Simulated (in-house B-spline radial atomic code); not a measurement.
# Th⁵⁺: excited configurations

Aim: the energies of several excited configurations of Th⁵⁺ above a reference configuration, each from its own self-consistent run.

Method: Dirac-Hartree-Fock, average of configuration, Fermi nucleus, basis-set limit. Code: in-house B-spline radial atomic code version 1.

## (1) The system

| Quantity | Value |
| --- | --- |
| element | thorium (Z = 90) |
| charge | +5 |
| electrons | 85 |
| configuration | [Xe] 4f14 5d10 6s2 6p5 |
| Hamiltonian | Dirac-Coulomb |
| nucleus | Fermi, rms radius 5.785 fm |

The outer shells:

[Xe] 4f14 5d10 6s2 6p5
```
[Xe] core
4f [↑↓][↑↓][↑↓][↑↓][↑↓][↑↓][↑↓]
5d [↑↓][↑↓][↑↓][↑↓][↑↓]
6s [↑↓]
6p [↑↓][↑↓][↑ ]
```

The boxes draw the filling by Hund's rule, which heavy ions in jj coupling don't follow; these runs average over all states of the configuration.

Settings of the run:

```ini
Z = 90
electrons = 85.0
configuration = [Xe] 4f14 5d10 6s2 6p5
hamiltonian = dirac
method = hf
spin_polarised = False
nucleus = fermi
rms_radius = 5.7848
mass_number = 232
atomic_mass = 232.038053606
speed_of_light = 137.035999084
```

From the earlier run of the reference: total energy -26506.043799 hartree. Levels, eight at most:

| orbital | occupation | energy (eV) | <r> (bohr) |
| --- | --- | --- | --- |
| 5s1/2 | 2 | -361.68 | 0.7018 |
| 5p1/2 | 2 | -298.54 | 0.7333 |
| 5p3/2 | 4 | -251.03 | 0.8080 |
| 5d3/2 | 4 | -154.89 | 0.9100 |
| 5d5/2 | 6 | -147.72 | 0.9375 |
| 6s1/2 | 2 | -100.04 | 1.521 |
| 6p1/2 | 1.66667 | -79.602 | 1.656 |
| 6p3/2 | 3.33333 | -70.165 | 1.821 |

## (2) Run with [Kr] 4d9 4f14 5s2 5p6 5d10 6s2 6p5 9d1

Changes to the settings of step 1:

```diff
@@ -2,3 +2,3 @@
 electrons = 85.0
-configuration = [Xe] 4f14 5d10 6s2 6p5
+configuration = [Kr] 4d9 4f14 5s2 5p6 5d10 6s2 6p5 9d1
 hamiltonian = dirac
```

From the run's result record (rounded, not every field):

```text
{
  "status": "converged",
  "iterations": 9,
  "energy [hartree]": {"total": -26478.7063569, "kinetic": 32010.7920932, "nuclear": -67708.8026211, "coulomb": 9660.80555445, "exact_exchange": -441.501383387},
  "breit [hartree]": {"gaunt": 38.74929, "retardation": -4.092232, "frequency_dependence": -0.9009294},
  "qed [hartree]": {"self_energy": 30.83474, "uehling": -7.434125, "wichmann_kroll": 0.3858698},
  "recoil [hartree]": 0.03607173,
  "total_with_corrections [hartree]": -26421.1276689,
  "orbitals [hartree, bohr; first row names the columns]": [
    ["name", "occ", "eps", "<r>"],
    ["1s1/2", 2.0, -4062.0094, 0.014104],
    ["2s1/2", 2.0, -762.12119, 0.058443],
    ["2p1/2", 2.0, -733.47648, 0.047524],
    ["2p3/2", 4.0, -607.15464, 0.057437],
    ["3s1/2", 2.0, -196.52134, 0.15188],
    ["3p1/2", 2.0, -183.55906, 0.14301],
    ["3p3/2", 4.0, -154.29544, 0.16079],
    ["3d3/2", 4.0, -133.73035, 0.13921],
    ["3d5/2", 6.0, -127.77141, 0.14452],
    ["4s1/2", 2.0, -53.319292, 0.33046],
    ["4p1/2", 2.0, -47.445958, 0.32939],
    ["4p3/2", 4.0, -39.760019, 0.36358],
    ["4d3/2", 3.6, -30.447343, 0.36328],
    ["4d5/2", 5.4, -29.011584, 0.37393],
    ["4f5/2", 6.0, -16.626947, 0.363],
    ["4f7/2", 8.0, -16.263362, 0.36817],
    ["5s1/2", 2.0, -14.234392, 0.69363],
    ["5p1/2", 2.0, -11.883066, 0.72314],
    ["5p3/2", 4.0, -10.070162, 0.79507],
    ["5d3/2", 4.0, -6.4619793, 0.88528],
    ["5d5/2", 6.0, -6.1815048, 0.91095],
    ["6s1/2", 2.0, -4.1888155, 1.4702],
    ["6p1/2", 1.6667, -3.3962734, 1.5885],
    ["6p3/2", 3.3333, -3.0098272, 1.7397],
    ["9d3/2", 0.4, -0.44422034, 9.7405],
    ["9d5/2", 0.6, -0.43990139, 9.8407]
  ],
  "sum_r [bohr^k]": {"-1": 752.4438, "1": 50.55943, "2": 147.2542},
  "energy_minus_base [hartree]": 27.3374425,
  "energy_minus_base_with_corrections [hartree]": 27.3131355
}
```

Wall time 2 s (1 thread, shared host).

energy_minus_base is the energy less that of the reference run.

## (3) [Kr] 4d10 4f14 5s2 5p5 5d10 6s2 6p5 6d1

Changes to the settings of step 2:

```diff
@@ -2,3 +2,3 @@
 electrons = 85.0
-configuration = [Kr] 4d9 4f14 5s2 5p6 5d10 6s2 6p5 9d1
+configuration = [Kr] 4d10 4f14 5s2 5p5 5d10 6s2 6p5 6d1
 hamiltonian = dirac
```

Main fields:

```text
{
  "status": "converged",
  "iterations": 13,
  "energy [hartree]": {"total": -26498.1409356, "kinetic": 32027.1895238, "nuclear": -67812.6116961, "coulomb": 9731.27239405, "exact_exchange": -443.991157286},
  "breit [hartree]": {"gaunt": 38.76318, "retardation": -4.093969, "frequency_dependence": -0.899256},
  "qed [hartree]": {"self_energy": 30.8267, "uehling": -7.432718, "wichmann_kroll": 0.3857915},
  "recoil [hartree]": 0.03606313,
  "total_with_corrections [hartree]": -26440.55514,
  "orbitals [hartree, bohr; first row names the columns]": [
    ["name", "occ", "eps", "<r>"],
    ["1s1/2", 2.0, -4060.8079, 0.014104],
    ["2s1/2", 2.0, -760.88403, 0.058446],
    ["2p1/2", 2.0, -732.23618, 0.047526],
    ["2p3/2", 4.0, -605.9189, 0.057441],
    ["3s1/2", 2.0, -195.41008, 0.15192],
    ["3p1/2", 2.0, -182.43507, 0.14306],
    ["3p3/2", 4.0, -153.19159, 0.16087],
    ["3d3/2", 4.0, -132.61419, 0.13913],
    ["3d5/2", 6.0, -126.66109, 0.14443],
    ["4s1/2", 2.0, -52.461078, 0.33126],
    ["4p1/2", 2.0, -46.612339, 0.3306],
    ["4p3/2", 4.0, -38.975043, 0.36523],
    ["4d3/2", 4.0, -29.59192, 0.36284],
    ["4d5/2", 6.0, -28.168493, 0.37352],
    ["4f5/2", 6.0, -15.801709, 0.36625],
    ["4f7/2", 8.0, -15.443558, 0.3716],
    ["5s1/2", 2.0, -13.639976, 0.69822],
    ["5p1/2", 1.6667, -10.874418, 0.7037],
    ["5p3/2", 3.3333, -9.1853051, 0.77405],
    ["5d3/2", 4.0, -6.0222688, 0.89852],
    ["5d5/2", 6.0, -5.7492137, 0.92453],
    ["6s1/2", 2.0, -3.8676371, 1.4893],
    ["6p1/2", 1.6667, -3.6114635, 1.6387],
    ["6p3/2", 3.3333, -3.1623888, 1.7991],
    ["6d3/2", 0.4, -1.7830506, 2.2295],
    ["6d5/2", 0.6, -1.7478083, 2.2851]
  ],
  "sum_r [bohr^k]": {"-1": 753.5973, "1": 43.03401, "2": 46.45956},
  "energy_minus_base [hartree]": 7.90286384,
  "energy_minus_base_with_corrections [hartree]": 7.88566449
}
```

Run time: 2.1 s. Hardware: 1 thread, shared host.

Radial density 4πr²n(r) and radial functions P(r) = rR(r):

| r (bohr) | 4πr²n | 5p3/2 | 6p3/2 | 6d5/2 |
| --- | --- | --- | --- | --- |
| 0.00166 | 38.99 | 0.0074 | 0.0012 | 0.0000 |
| 0.00259 | 64.62 | 0.0164 | 0.0027 | 0.0001 |
| 0.00405 | 97.63 | 0.0356 | 0.0059 | 0.0003 |
| 0.00632 | 127.8 | 0.0743 | 0.0122 | 0.0009 |
| 0.00988 | 137.6 | 0.1459 | 0.0240 | 0.0031 |
| 0.0154 | 124.4 | 0.2575 | 0.0423 | 0.0098 |
| 0.0241 | 129.3 | 0.3820 | 0.0626 | 0.0283 |
| 0.0377 | 168.7 | 0.3955 | 0.0643 | 0.0705 |
| 0.0589 | 155.3 | 0.0987 | 0.0148 | 0.1393 |
| 0.0921 | 148.0 | -0.4432 | -0.0736 | 0.1813 |
| 0.144 | 154.4 | -0.4437 | -0.0676 | 0.0654 |
| 0.225 | 101.5 | 0.5188 | 0.0931 | -0.1974 |
| 0.351 | 109.5 | 0.6220 | 0.0684 | -0.1876 |
| 0.549 | 42.71 | -0.9242 | -0.1902 | 0.2595 |
| 0.858 | 26.89 | -1.2748 | 0.1281 | 0.3373 |
| 1.34 | 10.47 | -0.2227 | 0.8490 | -0.3442 |
| 2.10 | 3.915 | 0.1520 | 0.7309 | -0.7856 |
| 3.27 | 0.3309 | 0.0461 | 0.1800 | -0.4319 |
| 5.12 | 0.003677 | 0.0022 | 0.0085 | -0.0608 |
| 8.00 | 1.268e-06 | 0.0000 | 0.0000 | -0.0012 |

On the record's full grid the radial density has clear maxima near r = 0.0099, 0.047, 0.12, 0.28 bohr.

## (4) Run with [Xe] 4f14 5d10 6s1 6p5 10p1

Changes to the settings of step 3:

```diff
@@ -2,3 +2,3 @@
 electrons = 85.0
-configuration = [Kr] 4d10 4f14 5s2 5p5 5d10 6s2 6p5 6d1
+configuration = [Xe] 4f14 5d10 6s1 6p5 10p1
 hamiltonian = dirac
```

Main fields:

```text
{
  "status": "converged",
  "iterations": 9,
  "energy [hartree]": {"total": -26502.7761705, "kinetic": 32032.2542584, "nuclear": -67819.9100912, "coulomb": 9729.96331582, "exact_exchange": -445.083653557},
  "breit [hartree]": {"gaunt": 38.78024, "retardation": -4.096688, "frequency_dependence": -0.9004801},
  "qed [hartree]": {"self_energy": 30.82226, "uehling": -7.431173, "wichmann_kroll": 0.3857211},
  "recoil [hartree]": 0.03605071,
  "total_with_corrections [hartree]": -26445.180248,
  "orbitals [hartree, bohr; first row names the columns]": [
    ["name", "occ", "eps", "<r>"],
    ["1s1/2", 2.0, -4060.7159, 0.014104],
    ["2s1/2", 2.0, -760.82619, 0.058447],
    ["2p1/2", 2.0, -732.17737, 0.047527],
    ["2p3/2", 4.0, -605.86501, 0.057442],
    ["3s1/2", 2.0, -195.37448, 0.15193],
    ["3p1/2", 2.0, -182.40447, 0.14306],
    ["3p3/2", 4.0, -153.1622, 0.16087],
    ["3d3/2", 4.0, -132.57853, 0.13914],
    ["3d5/2", 6.0, -126.62595, 0.14444],
    ["4s1/2", 2.0, -52.445242, 0.33133],
    ["4p1/2", 2.0, -46.605134, 0.33034],
    ["4p3/2", 4.0, -38.970529, 0.36484],
    ["4d3/2", 4.0, -29.5797, 0.36309],
    ["4d5/2", 6.0, -28.15666, 0.37378],
    ["5s1/2", 2.0, -13.782021, 0.70247],
    ["5p1/2", 2.0, -11.470566, 0.7324],
    ["5p3/2", 4.0, -9.7192598, 0.80584],
    ["4f5/2", 6.0, -15.790043, 0.36676],
    ["4f7/2", 8.0, -15.431817, 0.37213],
    ["5d3/2", 4.0, -6.1788788, 0.9056],
    ["5d5/2", 6.0, -5.9128211, 0.93233],
    ["6s1/2", 1.0, -4.1217651, 1.4949],
    ["6p1/2", 1.6667, -3.2813768, 1.6258],
    ["6p3/2", 3.3333, -2.9196659, 1.7828],
    ["10p1/2", 0.33333, -0.39626975, 11.269],
    ["10p3/2", 0.66667, -0.38225105, 11.687]
  ],
  "sum_r [bohr^k]": {"-1": 753.6783, "1": 51.78644, "2": 187.6811},
  "energy_minus_base [hartree]": 3.2676289,
  "energy_minus_base_with_corrections [hartree]": 3.2605565
}
```

Wall time 1.9 s (1 thread, shared host).

## (5) Run with [Xe] 4f13 5d10 6s2 6p5 7s1

Changes to the settings of step 4:

```diff
@@ -2,3 +2,3 @@
 electrons = 85.0
-configuration = [Xe] 4f14 5d10 6s1 6p5 10p1
+configuration = [Xe] 4f13 5d10 6s2 6p5 7s1
 hamiltonian = dirac
```

Main fields:

```text
{
  "status": "converged",
  "iterations": 9,
  "energy [hartree]": {"total": -26492.9946226, "kinetic": 32026.9515694, "nuclear": -67761.157572, "coulomb": 9683.81812743, "exact_exchange": -442.606747341},
  "breit [hartree]": {"gaunt": 38.79763, "retardation": -4.099841, "frequency_dependence": -0.9010347},
  "qed [hartree]": {"self_energy": 30.83654, "uehling": -7.434183, "wichmann_kroll": 0.3858719},
  "recoil [hartree]": 0.03606951,
  "total_with_corrections [hartree]": -26435.3735626,
  "orbitals [hartree, bohr; first row names the columns]": [
    ["name", "occ", "eps", "<r>"],
    ["1s1/2", 2.0, -4061.4274, 0.014104],
    ["2s1/2", 2.0, -761.63359, 0.05845],
    ["2p1/2", 2.0, -732.96125, 0.04753],
    ["2p3/2", 4.0, -606.66841, 0.057446],
    ["3s1/2", 2.0, -196.27089, 0.15191],
    ["3p1/2", 2.0, -183.29009, 0.14305],
    ["3p3/2", 4.0, -154.04624, 0.16084],
    ["3d3/2", 4.0, -133.45188, 0.13911],
    ["3d5/2", 6.0, -127.5016, 0.1444],
    ["4s1/2", 2.0, -53.140466, 0.33041],
    ["4p1/2", 2.0, -47.285686, 0.32934],
    ["4p3/2", 4.0, -39.591955, 0.36348],
    ["4d3/2", 4.0, -30.180883, 0.3612],
    ["4d5/2", 6.0, -28.742008, 0.37171],
    ["5s1/2", 2.0, -14.001172, 0.69357],
    ["5p1/2", 2.0, -11.647835, 0.72327],
    ["5p3/2", 4.0, -9.8363027, 0.79537],
    ["4f5/2", 5.5714, -16.450567, 0.36267],
    ["4f7/2", 7.4286, -16.086021, 0.36784],
    ["5d3/2", 4.0, -6.2291161, 0.88775],
    ["5d5/2", 6.0, -5.9490174, 0.91363],
    ["6s1/2", 2.0, -3.97272, 1.4722],
    ["6p1/2", 1.6667, -3.1777845, 1.5966],
    ["6p3/2", 3.3333, -2.7963054, 1.755],
    ["7s1/2", 1.0, -1.5794772, 2.9622]
  ],
  "sum_r [bohr^k]": {"-1": 753.0256, "1": 43.79318, "2": 50.13298},
  "energy_minus_base [hartree]": 13.0491768,
  "energy_minus_base_with_corrections [hartree]": 13.0672418
}
```

It took 1.7 s on 1 thread, shared host.

## (6) [Xe] 4f14 5d9 6s2 6p5 10g1

Changes to the settings of step 5:

```diff
@@ -2,3 +2,3 @@
 electrons = 85.0
-configuration = [Xe] 4f13 5d10 6s2 6p5 7s1
+configuration = [Xe] 4f14 5d9 6s2 6p5 10g1
 hamiltonian = dirac
```

Main fields:

```text
{
  "status": "converged",
  "iterations": 9,
  "energy [hartree]": {"total": -26500.7922016, "kinetic": 32032.1140179, "nuclear": -67795.0485989, "coulomb": 9706.65913448, "exact_exchange": -444.516755073},
  "breit [hartree]": {"gaunt": 38.7824, "retardation": -4.096715, "frequency_dependence": -0.9005128},
  "qed [hartree]": {"self_energy": 30.83021, "uehling": -7.433061, "wichmann_kroll": 0.3858147},
  "recoil [hartree]": 0.03605168,
  "total_with_corrections [hartree]": -26443.1880213,
  "orbitals [hartree, bohr; first row names the columns]": [
    ["name", "occ", "eps", "<r>"],
    ["1s1/2", 2.0, -4061.0259, 0.014104],
    ["2s1/2", 2.0, -761.1548, 0.058446],
    ["2p1/2", 2.0, -732.50154, 0.047527],
    ["2p3/2", 4.0, -606.19049, 0.057442],
    ["3s1/2", 2.0, -195.69326, 0.15192],
    ["3p1/2", 2.0, -182.72087, 0.14306],
    ["3p3/2", 4.0, -153.47657, 0.16086],
    ["3d3/2", 4.0, -132.89347, 0.13914],
    ["3d5/2", 6.0, -126.94041, 0.14443],
    ["4s1/2", 2.0, -52.750746, 0.33125],
    ["4p1/2", 2.0, -46.904418, 0.33031],
    ["4p3/2", 4.0, -39.268607, 0.36479],
    ["4d3/2", 4.0, -29.872212, 0.36338],
    ["4d5/2", 6.0, -28.44879, 0.37409],
    ["5s1/2", 2.0, -14.033001, 0.69898],
    ["5p1/2", 2.0, -11.68981, 0.72961],
    ["5p3/2", 4.0, -9.9212255, 0.80278],
    ["4f5/2", 6.0, -16.085336, 0.36645],
    ["4f7/2", 8.0, -15.726894, 0.37181],
    ["5d3/2", 3.6, -6.38984, 0.89878],
    ["5d5/2", 5.4, -6.120496, 0.9248],
    ["6s1/2", 2.0, -4.2152434, 1.4813],
    ["6p1/2", 1.6667, -3.4295647, 1.6009],
    ["6p3/2", 3.3333, -3.0487849, 1.752],
    ["10g7/2", 0.44444, -0.18529112, 22.5],
    ["10g9/2", 0.55556, -0.18536118, 22.491]
  ],
  "sum_r [bohr^k]": {"-1": 753.4021, "1": 63.04349, "2": 612.3803},
  "energy_minus_base [hartree]": 5.2515978,
  "energy_minus_base_with_corrections [hartree]": 5.25278311
}
```

Wall time 4.5 s (1 thread, shared host).

## (7) [Kr] 4d10 4f14 5s2 5p5 5d10 6s2 6p5 10f1

Changes to the settings of step 6:

```diff
@@ -2,3 +2,3 @@
 electrons = 85.0
-configuration = [Xe] 4f14 5d9 6s2 6p5 10g1
+configuration = [Kr] 4d10 4f14 5s2 5p5 5d10 6s2 6p5 10f1
 hamiltonian = dirac
```

Main fields:

```text
{
  "status": "converged",
  "iterations": 13,
  "energy [hartree]": {"total": -26496.6452899, "kinetic": 32025.8356502, "nuclear": -67778.6493568, "coulomb": 9699.9994371, "exact_exchange": -443.831020343},
  "breit [hartree]": {"gaunt": 38.76327, "retardation": -4.093948, "frequency_dependence": -0.8993121},
  "qed [hartree]": {"self_energy": 30.82719, "uehling": -7.432816, "wichmann_kroll": 0.3857966},
  "recoil [hartree]": 0.03606209,
  "total_with_corrections [hartree]": -26439.059048,
  "orbitals [hartree, bohr; first row names the columns]": [
    ["name", "occ", "eps", "<r>"],
    ["1s1/2", 2.0, -4061.1877, 0.014104],
    ["2s1/2", 2.0, -761.26575, 0.058445],
    ["2p1/2", 2.0, -732.6177, 0.047526],
    ["2p3/2", 4.0, -606.30051, 0.057441],
    ["3s1/2", 2.0, -195.78927, 0.15192],
    ["3p1/2", 2.0, -182.81441, 0.14306],
    ["3p3/2", 4.0, -153.57052, 0.16087],
    ["3d3/2", 4.0, -132.99333, 0.13913],
    ["3d5/2", 6.0, -127.04013, 0.14443],
    ["4s1/2", 2.0, -52.837275, 0.33125],
    ["4p1/2", 2.0, -46.98825, 0.3306],
    ["4p3/2", 4.0, -39.350629, 0.36522],
    ["4d3/2", 4.0, -29.966661, 0.36283],
    ["4d5/2", 6.0, -28.543133, 0.37351],
    ["4f5/2", 6.0, -16.176875, 0.3662],
    ["4f7/2", 8.0, -15.81867, 0.37155],
    ["5s1/2", 2.0, -14.00864, 0.69801],
    ["5p1/2", 1.6667, -11.217707, 0.70228],
    ["5p3/2", 3.3333, -9.5264628, 0.77206],
    ["5d3/2", 4.0, -6.384878, 0.89779],
    ["5d5/2", 6.0, -6.1113227, 0.92366],
    ["6s1/2", 2.0, -4.2098183, 1.4779],
    ["6p1/2", 1.6667, -3.9634477, 1.6217],
    ["6p3/2", 3.3333, -3.5038053, 1.7755],
    ["10f5/2", 0.42857, -0.25928686, 16.403],
    ["10f7/2", 0.57143, -0.25872483, 16.441]
  ],
  "sum_r [bohr^k]": {"-1": 753.2199, "1": 57.04803, "2": 342.9008},
  "energy_minus_base [hartree]": 9.39850947,
  "energy_minus_base_with_corrections [hartree]": 9.38175648
}
```

It took 2.7 s on 1 thread, shared host.

## (8) All configurations in order

| net move | configuration | energy above the reference (eV) | with Breit, QED, recoil (eV) | largest <r> (bohr) |
| --- | --- | --- | --- | --- |
| 6s → 10p | [Xe] 4f14 5d10 6s1 6p5 10p1 | 88.917 | 88.724 | 11.7 |
| 5d → 10g | [Xe] 4f14 5d9 6s2 6p5 10g1 | 142.90 | 142.94 | 22.5 |
| 5p → 6d | [Kr] 4d10 4f14 5s2 5p5 5d10 6s2 6p5 6d1 | 215.05 | 214.58 | 2.29 |
| 5p → 10f | [Kr] 4d10 4f14 5s2 5p5 5d10 6s2 6p5 10f1 | 255.75 | 255.29 | 16.4 |
| 4f → 7s | [Xe] 4f13 5d10 6s2 6p5 7s1 | 355.09 | 355.58 | 2.96 |
| 4d → 9d | [Kr] 4d9 4f14 5s2 5p6 5d10 6s2 6p5 9d1 | 743.89 | 743.23 | 9.84 |

Quantum defects of the promoted electron, δ = n − ζ/√(−2ε) with ζ = 6 and ε its orbital energy in hartree:

| promotion | δ |
| --- | --- |
| 6s → 10p | 3.179 |
| 5d → 10g | 0.145 |
| 5p → 10f | 1.663 |
| 4f → 7s | 3.624 |
| 4d → 9d | 2.616 |

At the bottom stands 6s → 10p (88.917 eV), at the top 4d → 9d (743.89 eV). 6 of them lie more than 2 % above the ionisation threshold that Koopmans' theorem gives (70.165 eV), where such states can decay by emitting an electron. Of those tabulated, the defect is largest for 7s (3.62) and least for 10g (0.14): low angular momentum penetrates the core, high angular momentum stays outside it. Two partly filled shells share a symmetry and can mix in the average, which may lower the energy, for: 6s → 10p; 5p → 6d; 5p → 10f; 4d → 9d. These are averages over configurations, without correlation, not spectroscopic levels.
